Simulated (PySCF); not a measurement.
# Am⁶⁹⁺, Am⁷⁰⁺: ionisation energy in even-tempered 17s13p7d4f3g, part 2 of 2

Aim: the ionisation energy of americium from differences of total energies, at each level of theory, and how far each lands from the tabulated value where there is one.

PySCF 2.14.0; even-tempered 17s13p7d4f3g, the spin-free X2C one-electron Hamiltonian (Gaussian nucleus). The scripts are equivalent inputs of a driver's runs. The steps go on from the part before.

### Step 3. Am⁷⁰⁺, method by method

**UHF**

Contents of input.py:

```python
from pyscf import gto, scf, dft, mp, cc
mol = gto.M(atom="Am 0 0 0", charge=70, spin=3, symmetry="D2h",
            basis=gto.etbs([(0, 17, 22, 2.5), (1, 13, 29, 2.5), (2, 7, 29, 2.5), (3, 4, 110, 2.7), (4, 3, 170, 2.7)]),
            nucmod="G")
mf = scf.UHF(mol).sfx2c1e()
mf.irrep_nelec = {'Ag': (5, 4), 'B1g': (1, 1), 'B2g': (1, 0), 'B3g': (1, 0), 'B1u': (2, 2), 'B2u': (2, 2), 'B3u': (2, 2)}
mf.kernel()
```

Output:

```text
damping factor = 0
level_shift factor = 0
DIIS = <class 'pyscf.scf.diis.CDIIS'>
diis_start_cycle = 1
diis_space = 10
diis_damp = 0
SCF conv_tol = 1e-09
SCF conv_tol_grad = None
number electrons alpha = 14  beta = 11
cycle= 1 E= -25357.2908648407  delta_E= -0.0111  |g|= 0.052  |ddm|= 0.00642
cycle= 2 E= -25357.2908723257  delta_E= -7.49e-06  |g|= 0.00144  |ddm|= 0.00019
cycle= 3 E= -25357.2908723318  delta_E= -6.11e-09  |g|= 6.36e-06  |ddm|= 5.87e-06
cycle= 4 E= -25357.2908723318  delta_E= -2.91e-11  |g|= 2.44e-07  |ddm|= 4.08e-08
converged SCF energy = -25357.2908723318  <S^2> = 3.7500798  2S+1 = 4.0000399
```

CPU time 20 s on a shared host, the integrals not counted.

Orbital energies by shell (radii are means over both spins):

```
shell  electrons  mean orbital energy (eV)  spread (eV)  rms radius (bohr)
 1s α          1                 -130932.3            0             0.0145
 1s β          1                 -130931.6            0             0.0145
 2s α          1                  -29024.3            0             0.0586
 2s β          1                  -28990.6            0             0.0586
 2p α          3                  -24934.4            0             0.0556
 2p β          3                  -24897.1            0             0.0556
 3s α          1                  -10832.1            0              0.146
 3s β          1                  -10786.0            0              0.146
 3p α          3                   -9663.4            0              0.150
 3p β          3                   -9609.6            0              0.150
 3d α          5                   -8704.0       10.608              0.136
 3d β          2                   -8674.5            0              0.136
```

⟨S²⟩ = 3.750, ⟨L²⟩ = 12.00.

Spin-orbit constants on these orbitals (cm⁻¹; bare nucleus, screened nucleus, mean field): 3d 821300, 734800, 725800. To first order in LS coupling the lowest level has J = 9/2 and lies 135 eV below the centre of the term.

Spin-orbit coupling is strong in this species (close to jj coupling), so the high-spin LS determinant is a model state, not a physical level.

**LDA**

input.py, as changed from the run before:

```diff
@@ -4,3 +4,3 @@
             nucmod="G")
-mf = scf.UHF(mol).sfx2c1e()
+mf = dft.UKS(mol, xc="LDA,VWN").sfx2c1e()
 mf.irrep_nelec = {'Ag': (5, 4), 'B1g': (1, 1), 'B2g': (1, 0), 'B3g': (1, 0), 'B1u': (2, 2), 'B2u': (2, 2), 'B3u': (2, 2)}
```

Output:

```text
damping factor = 0
level_shift factor = 0
DIIS = <class 'pyscf.scf.diis.CDIIS'>
diis_start_cycle = 1
diis_space = 10
diis_damp = 0
SCF conv_tol = 1e-09
SCF conv_tol_grad = None
number electrons alpha = 14  beta = 11
XC functionals = LDA,VWN
    P. A. M. Dirac.,  Math. Proc. Cambridge Philos. Soc. 26, 376 (1930)
    F. Bloch.,  Z. Phys. 57, 545 (1929)
    S. H. Vosko, L. Wilk, and M. Nusair.,  Can. J. Phys. 58, 1200 (1980)
cycle= 1 E= -25343.453180452  delta_E= -0.0329  |g|= 0.107  |ddm|= 0.0285
cycle= 2 E= -25343.4531902495  delta_E= -9.8e-06  |g|= 0.00758  |ddm|= 0.000504
cycle= 3 E= -25343.4531903718  delta_E= -1.22e-07  |g|= 0.000365  |ddm|= 5.55e-05
cycle= 4 E= -25343.4531903721  delta_E= -3.75e-10  |g|= 3.02e-06  |ddm|= 3.1e-06
converged SCF energy = -25343.4531903721  <S^2> = 3.7500131  2S+1 = 4.0000066
```

CPU time 2.9 s on a shared host, the integrals not counted.

**PBE**

input.py, as changed from the run before:

```diff
@@ -4,3 +4,3 @@
             nucmod="G")
-mf = dft.UKS(mol, xc="LDA,VWN").sfx2c1e()
+mf = dft.UKS(mol, xc="PBE").sfx2c1e()
 mf.irrep_nelec = {'Ag': (5, 4), 'B1g': (1, 1), 'B2g': (1, 0), 'B3g': (1, 0), 'B1u': (2, 2), 'B2u': (2, 2), 'B3u': (2, 2)}
```

Output:

```text
damping factor = 0
level_shift factor = 0
DIIS = <class 'pyscf.scf.diis.CDIIS'>
diis_start_cycle = 1
diis_space = 10
diis_damp = 0
SCF conv_tol = 1e-09
SCF conv_tol_grad = None
number electrons alpha = 14  beta = 11
XC functionals = PBE
    J. P. Perdew, K. Burke, and M. Ernzerhof.,  Phys. Rev. Lett. 77, 3865 (1996)
    J. P. Perdew, K. Burke, and M. Ernzerhof.,  Phys. Rev. Lett. 78, 1396 (1997)
    J. P. Perdew, K. Burke, and M. Ernzerhof.,  Phys. Rev. Lett. 77, 3865 (1996)
    J. P. Perdew, K. Burke, and M. Ernzerhof.,  Phys. Rev. Lett. 78, 1396 (1997)
cycle= 1 E= -25361.6447028775  delta_E= -0.0315  |g|= 0.0427  |ddm|= 0.0212
cycle= 2 E= -25361.6447033671  delta_E= -4.9e-07  |g|= 0.000641  |ddm|= 0.000134
cycle= 3 E= -25361.6447033679  delta_E= -7.71e-10  |g|= 4.51e-05  |ddm|= 4.84e-06
cycle= 4 E= -25361.6447033679  delta_E= -3.64e-12  |g|= 2.8e-06  |ddm|= 4.31e-07
converged SCF energy = -25361.6447033679  <S^2> = 3.7500189  2S+1 = 4.0000095
```

CPU time 3.8 s on a shared host, the integrals not counted.

**PBE0**

input.py, as changed from the run before:

```diff
@@ -4,3 +4,3 @@
             nucmod="G")
-mf = dft.UKS(mol, xc="PBE").sfx2c1e()
+mf = dft.UKS(mol, xc="PBE0").sfx2c1e()
 mf.irrep_nelec = {'Ag': (5, 4), 'B1g': (1, 1), 'B2g': (1, 0), 'B3g': (1, 0), 'B1u': (2, 2), 'B2u': (2, 2), 'B3u': (2, 2)}
```

Output:

```text
damping factor = 0
level_shift factor = 0
DIIS = <class 'pyscf.scf.diis.CDIIS'>
diis_start_cycle = 1
diis_space = 10
diis_damp = 0
SCF conv_tol = 1e-09
SCF conv_tol_grad = None
number electrons alpha = 14  beta = 11
XC functionals = PBE0
    C. Adamo and V. Barone.,  J. Chem. Phys. 110, 6158 (1999)
    M. Ernzerhof and G. E. Scuseria.,  J. Chem. Phys. 110, 5029 (1999)
cycle= 1 E= -25360.8957213378  delta_E= -0.0195  |g|= 0.0331  |ddm|= 0.0157
cycle= 2 E= -25360.8957221093  delta_E= -7.72e-07  |g|= 0.000453  |ddm|= 0.000106
cycle= 3 E= -25360.8957221096  delta_E= -2.66e-10  |g|= 1.53e-05  |ddm|= 2.62e-06
converged SCF energy = -25360.8957221096  <S^2> = 3.7500295  2S+1 = 4.0000147
```

It used 5.3 s of CPU time after the integrals (shared host).

**r2SCAN**

input.py, as changed from the run before:

```diff
@@ -4,3 +4,3 @@
             nucmod="G")
-mf = dft.UKS(mol, xc="PBE0").sfx2c1e()
+mf = dft.UKS(mol, xc="R2SCAN").sfx2c1e()
 mf.irrep_nelec = {'Ag': (5, 4), 'B1g': (1, 1), 'B2g': (1, 0), 'B3g': (1, 0), 'B1u': (2, 2), 'B2u': (2, 2), 'B3u': (2, 2)}
```

Output:

```text
damping factor = 0
level_shift factor = 0
DIIS = <class 'pyscf.scf.diis.CDIIS'>
diis_start_cycle = 1
diis_space = 10
diis_damp = 0
SCF conv_tol = 1e-09
SCF conv_tol_grad = None
number electrons alpha = 14  beta = 11
XC functionals = R2SCAN
    J. W. Furness, A. D. Kaplan, J. Ning, J. P. Perdew, and J. Sun.,  J. Phys. Chem. Lett. 11, 8208-8215 (2020)
    J. W. Furness, A. D. Kaplan, J. Ning, J. P. Perdew, and J. Sun.,  J. Phys. Chem. Lett. 11, 9248-9248 (2020)
    J. W. Furness, A. D. Kaplan, J. Ning, J. P. Perdew, and J. Sun.,  J. Phys. Chem. Lett. 11, 8208-8215 (2020)
    J. W. Furness, A. D. Kaplan, J. Ning, J. P. Perdew, and J. Sun.,  J. Phys. Chem. Lett. 11, 9248-9248 (2020)
cycle= 1 E= -25361.3211071483  delta_E= -0.0188  |g|= 0.0428  |ddm|= 0.0128
cycle= 2 E= -25361.3211081124  delta_E= -9.64e-07  |g|= 0.000912  |ddm|= 0.000112
cycle= 3 E= -25361.321108113  delta_E= -6.84e-10  |g|= 4.73e-05  |ddm|= 3.02e-06
cycle= 4 E= -25361.3211081131  delta_E= -1.46e-11  |g|= 2.49e-06  |ddm|= 3.29e-07
converged SCF energy = -25361.3211081131  <S^2> = 3.7500376  2S+1 = 4.0000188
```

It used 9.8 s of CPU time after the integrals (shared host).

**BLYP**

input.py, as changed from the run before:

```diff
@@ -4,3 +4,3 @@
             nucmod="G")
-mf = dft.UKS(mol, xc="R2SCAN").sfx2c1e()
+mf = dft.UKS(mol, xc="BLYP").sfx2c1e()
 mf.irrep_nelec = {'Ag': (5, 4), 'B1g': (1, 1), 'B2g': (1, 0), 'B3g': (1, 0), 'B1u': (2, 2), 'B2u': (2, 2), 'B3u': (2, 2)}
```

Output:

```text
damping factor = 0
level_shift factor = 0
DIIS = <class 'pyscf.scf.diis.CDIIS'>
diis_start_cycle = 1
diis_space = 10
diis_damp = 0
SCF conv_tol = 1e-09
SCF conv_tol_grad = None
number electrons alpha = 14  beta = 11
XC functionals = BLYP
    A. D. Becke.,  Phys. Rev. A 38, 3098 (1988)
    C. Lee, W. Yang, and R. G. Parr.,  Phys. Rev. B 37, 785 (1988)
    B. Miehlich, A. Savin, H. Stoll, and H. Preuss.,  Chem. Phys. Lett. 157, 200 (1989)
cycle= 1 E= -25363.3849298341  delta_E= -0.033  |g|= 0.0498  |ddm|= 0.0213
cycle= 2 E= -25363.3849308138  delta_E= -9.8e-07  |g|= 0.00198  |ddm|= 0.000178
cycle= 3 E= -25363.3849308203  delta_E= -6.44e-09  |g|= 0.000136  |ddm|= 1.29e-05
cycle= 4 E= -25363.3849308203  delta_E= -3.27e-11  |g|= 2.47e-06  |ddm|= 1.09e-06
converged SCF energy = -25363.3849308203  <S^2> = 3.7500181  2S+1 = 4.000009
```

CPU time 3.8 s on a shared host, the integrals not counted.

**BHandHLYP**

input.py, as changed from the run before:

```diff
@@ -4,3 +4,3 @@
             nucmod="G")
-mf = dft.UKS(mol, xc="BLYP").sfx2c1e()
+mf = dft.UKS(mol, xc="BHANDHLYP").sfx2c1e()
 mf.irrep_nelec = {'Ag': (5, 4), 'B1g': (1, 1), 'B2g': (1, 0), 'B3g': (1, 0), 'B1u': (2, 2), 'B2u': (2, 2), 'B3u': (2, 2)}
```

Output:

```text
damping factor = 0
level_shift factor = 0
DIIS = <class 'pyscf.scf.diis.CDIIS'>
diis_start_cycle = 1
diis_space = 10
diis_damp = 0
SCF conv_tol = 1e-09
SCF conv_tol_grad = None
number electrons alpha = 14  beta = 11
XC functionals = BHANDHLYP
    A. D. Becke.,  J. Chem. Phys. 98, 1372 (1993)
    Defined through Gaussian implementation.
cycle= 1 E= -25361.0251363821  delta_E= -0.0128  |g|= 0.0349  |ddm|= 0.0114
cycle= 2 E= -25361.0251382823  delta_E= -1.9e-06  |g|= 0.000984  |ddm|= 0.000182
cycle= 3 E= -25361.0251382842  delta_E= -1.88e-09  |g|= 7.21e-05  |ddm|= 5.66e-06
cycle= 4 E= -25361.0251382842  delta_E= 1.09e-11  |g|= 1.98e-06  |ddm|= 5.44e-07
converged SCF energy = -25361.0251382842  <S^2> = 3.7500421  2S+1 = 4.0000211
```

It used 6.6 s of CPU time after the integrals (shared host).

**MP2 (outer shells)**

input.py, as changed from the run before:

```diff
@@ -4,4 +4,5 @@
             nucmod="G")
-mf = dft.UKS(mol, xc="BHANDHLYP").sfx2c1e()
+mf = scf.UHF(mol).sfx2c1e()
 mf.irrep_nelec = {'Ag': (5, 4), 'B1g': (1, 1), 'B2g': (1, 0), 'B3g': (1, 0), 'B1u': (2, 2), 'B2u': (2, 2), 'B3u': (2, 2)}
 mf.kernel()
+mp.UMP2(mf, frozen=5).kernel()
```

The driver printed no log here.

CPU time 7.1 s on a shared host, the integrals not counted.

With 15 electrons correlated, the MP2 correlation energy is -0.61629 hartree (-0.20262 same spin, -0.41367 opposite spin); the SCS form gives -0.56394. Largest pairs of shells: 3p-3d -0.2466, 3d-3d -0.1889, 3p-3p -0.0851, 3s-3d -0.0466, 3s-3p -0.0431.

Radial density 4πr²ρ of Am⁷⁰⁺ at UHF, without picture-change correction:

```csv
r (bohr),density,spin density
0.000301,11.8,0.000
0.000507,21.5,-0.001
0.000852,37.5,-0.001
0.00143,62.6,-0.002
0.00241,96.9,-0.002
0.00405,132,-0.003
0.00682,149,-0.002
0.0115,131,0.015
0.0193,122,0.203
0.0325,171,1.818
0.0546,150,9.929
0.0918,120,24.616
0.154,100,16.545
0.260,7.82,1.241
0.437,0.0262,0.005
```

### Step 4. How the shells move

Highest occupied Hartree-Fock shell of each state: Am⁶⁹⁺ 3d β at -8496.4 eV; Am⁷⁰⁺ 3d β at -8674.5 eV.

### Step 5. Differences of total energies

Ionisation energy: Am⁶⁹⁺ [Ar] 3d8 (3F) → Am⁷⁰⁺ [Ar] 3d7 (4F).

```csv
method,value (eV),less the reference (eV),"CPU time, both states (s)"
UHF,8488.7,+98.7,42
LDA,8487.1,+97.1,5.8
PBE,8487.6,+97.6,7.7
PBE0,8488.4,+98.4,12
r2SCAN,8490.6,+100.6,18
BLYP,8487.7,+97.7,7.6
BHandHLYP,8489.1,+99.1,13
MP2 (outer shells),8490.2,+100.2,56
SCS-MP2 (outer shells),8490.2,+100.2,56
```

Reference: 8390 ± 50 eV (theoretical estimate listed by NIST; NIST Atomic Spectra Database, ionization energies). Spin-orbit coupling is strong in these open shells (close to jj coupling). The scalar numbers leave it out, so it can dominate the gap to the real levels. For this ion Breit and QED terms and the two-electron picture change, all absent here, are large against electron correlation.

Times are CPU seconds on a shared host without the integrals; correlated rows include their Hartree-Fock run, whose time holds the symmetry-adapted start and any spin-orbit constants, while functionals begin from orbitals already made.

### Step 6. Outcome

The summary covers parts 1 to 2.

| quantity | value |
| --- | --- |
| ionisation energy, Am⁶⁹⁺ | UHF 8488.7, MP2 (outer shells) 8490.2 eV; reference 8390 ± 50 |

In words: The methods span 3.513 eV, from LDA (8487.1) to r2SCAN (8490.6). The reference is uncertain or not like for like (spin-orbit coupling or other relativistic terms), so no ranking of close methods is drawn. The basis is finite, and no extrapolation was made.
